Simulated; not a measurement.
**ZrMeCl3 (CH₃Cl₃Zr): a spread of methods and bases**

How do the results and run time of ZrMeCl3 (CH₃Cl₃Zr) respond when the settings are drawn wide?

Method: the settings change from run to run; program: unnamed code, Gaussian basis.

2 further runs of the same task are left out: 2 set aside as unsound or not needed. Runs told in other sessions of the task aren't counted.

**1. The geometry**

The geometry comes from an earlier relaxation with PBE-D4/def2-SVP; it is a stationary point, not always the lowest conformer. Zr takes a core potential in def2 sets; no spin-orbit term is included.

8 atoms, charge 0, spin multiplicity 1.

Atoms are counted from 1 here; the program's logs count them from 0.

Bond lengths: Zr1–C2 2.183 Å, Zr1–Cl6 2.345 Å, Zr1–Cl7 2.345 Å, Zr1–Cl8 2.345 Å, C2–H3 1.113 Å, C2–H4 1.113 Å, C2–H5 1.113 Å. Angles: C2–Zr1–Cl6 104.9°, C2–Zr1–Cl7 105.0°, C2–Zr1–Cl8 104.9°, Cl6–Zr1–Cl7 113.6°, Cl6–Zr1–Cl8 113.6°, Cl7–Zr1–Cl8 113.6°, Zr1–C2–H3 110.6°, Zr1–C2–H4 110.6°, Zr1–C2–H5 110.6°, H3–C2–H4 108.3°, H3–C2–H5 108.3°, H4–C2–H5 108.3°.

Coordinates:

```mol
CH3Cl3Zr
  3D, bonds by distance, orders not assigned

  8  7  0  0  0  0  0  0  0  0999 V2000
   -0.0009    0.0028   -1.0118 Zr  0  0
    0.0011   -0.0033    1.1716 C   0  0
   -1.0396    0.0379    1.5639 H   0  0
    0.5584    0.8762    1.5646 H   0  0
    0.4855   -0.9269    1.5601 H   0  0
    2.2638   -0.0248   -1.6179 Cl  0  0
   -1.1088    1.9806   -1.6102 Cl  0  0
   -1.1595   -1.9426   -1.6204 Cl  0  0
  1  2  8  0
  1  6  8  0
  1  7  8  0
  1  8  8  0
  2  3  8  0
  2  4  8  0
  2  5  8  0
M  END
```

**2. PBE0/def2-TZVP**

This run has density fitting with def2-universal-jkfit, D3(BJ) dispersion.

Input file in.yaml:

```yaml
crystal:
  periodic: [false, false, false]
  atoms:
    - {symbol: Zr, position_ang: [-0.000941, 0.002807, -1.011843]}
    - {symbol: C, position_ang: [0.001086, -0.003272, 1.171640]}
    - {symbol: H, position_ang: [-1.039555, 0.037907, 1.563921]}
    - {symbol: H, position_ang: [0.558447, 0.876195, 1.564605]}
    - {symbol: H, position_ang: [0.485453, -0.926855, 1.560128]}
    - {symbol: Cl, position_ang: [2.263757, -0.024840, -1.617923]}
    - {symbol: Cl, position_ang: [-1.108756, 1.980629, -1.610166]}
    - {symbol: Cl, position_ang: [-1.159481, -1.942572, -1.620362]}
basis:
  gaussian: {orbitals: def2-TZVP, fitting: {mean_field: def2-universal-jkfit}}
hamiltonian: {xc: {name: PBE0}, dispersion: d3bj}
scf: {omitted_lower_state_checks: [starts]}
```

Run with:

```console
$ dft run in.yaml --threads 4 --pin off --events-out ev --progress --plain --max-ram 3916MiB
```

The log of the run:

```text
Functional definition: PBE0
  name "PBE0"
  cite "Adamo & Barone, J. Chem. Phys. 110, 6158 (1999) doi:10.1063/1.478522"
  cite "Perdew, Burke & Ernzerhof, Phys. Rev. Lett. 77, 3865 (1996) doi:10.1103/PhysRevLett.77.3865"
  parent pbe
  parameter a = 0.25
  parameter kappa = 0.804
  parameter beta = 0.06672455060314922
  exchange = (1 - a)*pbe_x(kappa = kappa, mu = beta*pi^2/3) + a*exact_x
  correlation = pbe_c(beta = beta)
these checks for a lower state are left out or cut short: starts
768 factors; integrals over basis functions are off by at most 9.2e-1 eV
mean field evaluation 1: about -39921.3545 eV, gradient 5.7e1 eV
mean field evaluation 2: about -39906.9120 eV, gradient 9.0e1 eV
mean field evaluation 4: about -39928.5419 eV, gradient 8.7e0 eV
mean field evaluation 8: about -39928.7491 eV, gradient 1.2e-1 eV
mean field evaluation 16: about -39928.7491 eV, gradient 2.9e-5 eV
mean field -39928.74909392 eV, -1467.3544645233 hartree, gradient 2.9e-5 eV, S^2 0.000000; 0 other end points of the search recorded, 0 dependent functions left out
reference -39928.74914040 eV, -1467.3544662315 hartree; 36, 36 occupied and 164, 164 virtual orbitals, 768 factors
Total energy: -39928.98665853 eV, -1467.3631948616 hartree
Checks for a lower state left out: starts
```

Wall time 2.9 s (4 threads of Arm Neoverse V1, shared host).

**3. revPBE/def2-mTZVPP**

This run has D3(BJ) with three-body dispersion, relativity set to none.

Edit in.yaml of step 2 so:

```diff
@@ -12,4 +12,3 @@
 basis:
-  gaussian: {orbitals: def2-TZVP, fitting: {mean_field: def2-universal-jkfit}}
-hamiltonian: {xc: {name: PBE0}, dispersion: d3bj}
-scf: {omitted_lower_state_checks: [starts]}
+  gaussian: {orbitals: def2-mTZVPP}
+hamiltonian: {xc: {name: revPBE}, dispersion: d3bjatm, pseudopotentials: {relativity: none}}
```

The command is unchanged.

The log of the run:

```text
Functional definition: revPBE
  name "revPBE"
  cite "Zhang & Yang, Phys. Rev. Lett. 80, 890 (1998) doi:10.1103/PhysRevLett.80.890"
  cite "Perdew, Burke & Ernzerhof, Phys. Rev. Lett. 77, 3865 (1996) doi:10.1103/PhysRevLett.77.3865"
  parameter kappa = 1.245
  parameter beta = 0.06672455060314922
  exchange = pbe_x(kappa = kappa, mu = beta*pi^2/3)
  correlation = pbe_c(beta = beta)
1465 factors; their error is unknown
mean field evaluation 1: about -39927.0979 eV, gradient 6.2e1 eV
mean field evaluation 2: about -39895.5596 eV, gradient 1.1e2 eV
mean field evaluation 4: about -39934.9926 eV, gradient 2.0e1 eV
mean field evaluation 8: about -39936.1405 eV, gradient 1.1e-1 eV
mean field evaluation 16: about -39936.1251 eV, gradient 2.4e-4 eV
mean field -39936.12509062 eV, -1467.6255274025 hartree, gradient 6.4e-5 eV, S^2 0.000000; 0 other end points of the search recorded, 0 dependent functions left out
reference -39936.12517048 eV, -1467.6255303374 hartree; 36, 36 occupied and 112, 112 virtual orbitals, 1465 factors
Total energy: -39936.65384877 eV, -1467.6449589060 hartree
```

Run time: 2 s. Hardware: 4 threads of Arm Neoverse V1, shared host.

**4. RPBE/def2-mTZVP**

Set apart from the defaults: coordinates scaled by 0.96, D3(BJ) dispersion.

Input file in.yaml:

```yaml
crystal:
  periodic: [false, false, false]
  atoms:
    - {symbol: Zr, position_ang: [-0.000904, 0.002695, -0.971369]}
    - {symbol: C, position_ang: [0.001043, -0.003141, 1.124774]}
    - {symbol: H, position_ang: [-0.997973, 0.036391, 1.501364]}
    - {symbol: H, position_ang: [0.536109, 0.841148, 1.502021]}
    - {symbol: H, position_ang: [0.466035, -0.889781, 1.497723]}
    - {symbol: Cl, position_ang: [2.173207, -0.023846, -1.553207]}
    - {symbol: Cl, position_ang: [-1.064406, 1.901403, -1.545759]}
    - {symbol: Cl, position_ang: [-1.113102, -1.864869, -1.555547]}
basis:
  gaussian: {orbitals: def2-mTZVP}
hamiltonian: {xc: {name: RPBE}, dispersion: d3bj}
scf: {omitted_lower_state_checks: [starts]}
output: {forces: true}
```

Same command.

The log of the run, shortened:

```text
Functional definition: RPBE
  name "RPBE"
  cite "Hammer, Hansen & Nørskov, Phys. Rev. B 59, 7413 (1999) doi:10.1103/PhysRevB.59.7413"
  cite "Perdew, Burke & Ernzerhof, Phys. Rev. Lett. 77, 3865 (1996) doi:10.1103/PhysRevLett.77.3865"
[...]
1324 factors; their error is unknown
[...]
mean field -39939.10634015 eV, -1467.7350863018 hartree, gradient 1.1e-5 eV, S^2 0.000000; 0 other end points of the search recorded, 0 dependent functions left out
[...]
reference -39939.10640686 eV, -1467.7350887535 hartree; 36, 36 occupied and 91, 91 virtual orbitals, 1324 factors
Total energy: -39941.19787648 eV, -1467.8119488443 hartree
Atom 0 at    -0.000904     0.002695    -0.971369 Å, force     0.000606    -0.000888     0.065017 eV/Å
Atom 1 at     0.001043    -0.003141     1.124774 Å, force     0.000119    -0.000730     0.245840 eV/Å
Atom 2 at    -0.997973     0.036391     1.501364 Å, force    -1.119947     0.043020     0.420034 eV/Å
Atom 3 at     0.536109     0.841148     1.502021 Å, force     0.598574     0.947032     0.420844 eV/Å
Atom 4 at     0.466035    -0.889781     1.497723 Å, force     0.522136    -0.992836     0.415287 eV/Å
Atom 5 at     2.173207    -0.023846    -1.553207 Å, force     1.915869    -0.024002    -0.524126 eV/Å
Atom 6 at    -1.064406     1.901403    -1.545759 Å, force    -0.936807     1.673876    -0.516944 eV/Å
Atom 7 at    -1.113102    -1.864869    -1.555547 Å, force    -0.980551    -1.645471    -0.525952 eV/Å
Dipole moment:     0.000237    -0.000613     0.244298 e Å
Checks for a lower state left out: starts
```

Wall time 2.2 s (4 threads of Arm Neoverse V1, shared host).

Largest force 1.987 eV/Å, dipole 1.17 D.

**5. All runs side by side**

| level | charge | multiplicity | geometry | functions | energy (eV) | time |
| --- | --- | --- | --- | --- | --- | --- |
| PBE0/def2-TZVP | 0 | 1 | relaxed | 200 | -39928.987 | 2.9 s |
| revPBE/def2-mTZVPP | 0 | 1 | relaxed | 148 | -39936.654 | 2 s |
| RPBE/def2-mTZVP | 0 | 1 | scaled | 127 | -39941.198 | 2.2 s |

**6. Summary of results**

```
                                         quantity                    value
                                             runs                        3
                                         quickest  revPBE/def2-mTZVPP, 2 s
                                          slowest    PBE0/def2-TZVP, 2.9 s
spread of total energies, same state and geometry                   7.7 eV
```

In words: The times lie within a factor of two. Total energies at one charge and spin differ by 8 eV between levels, so only differences within one level mean anything.
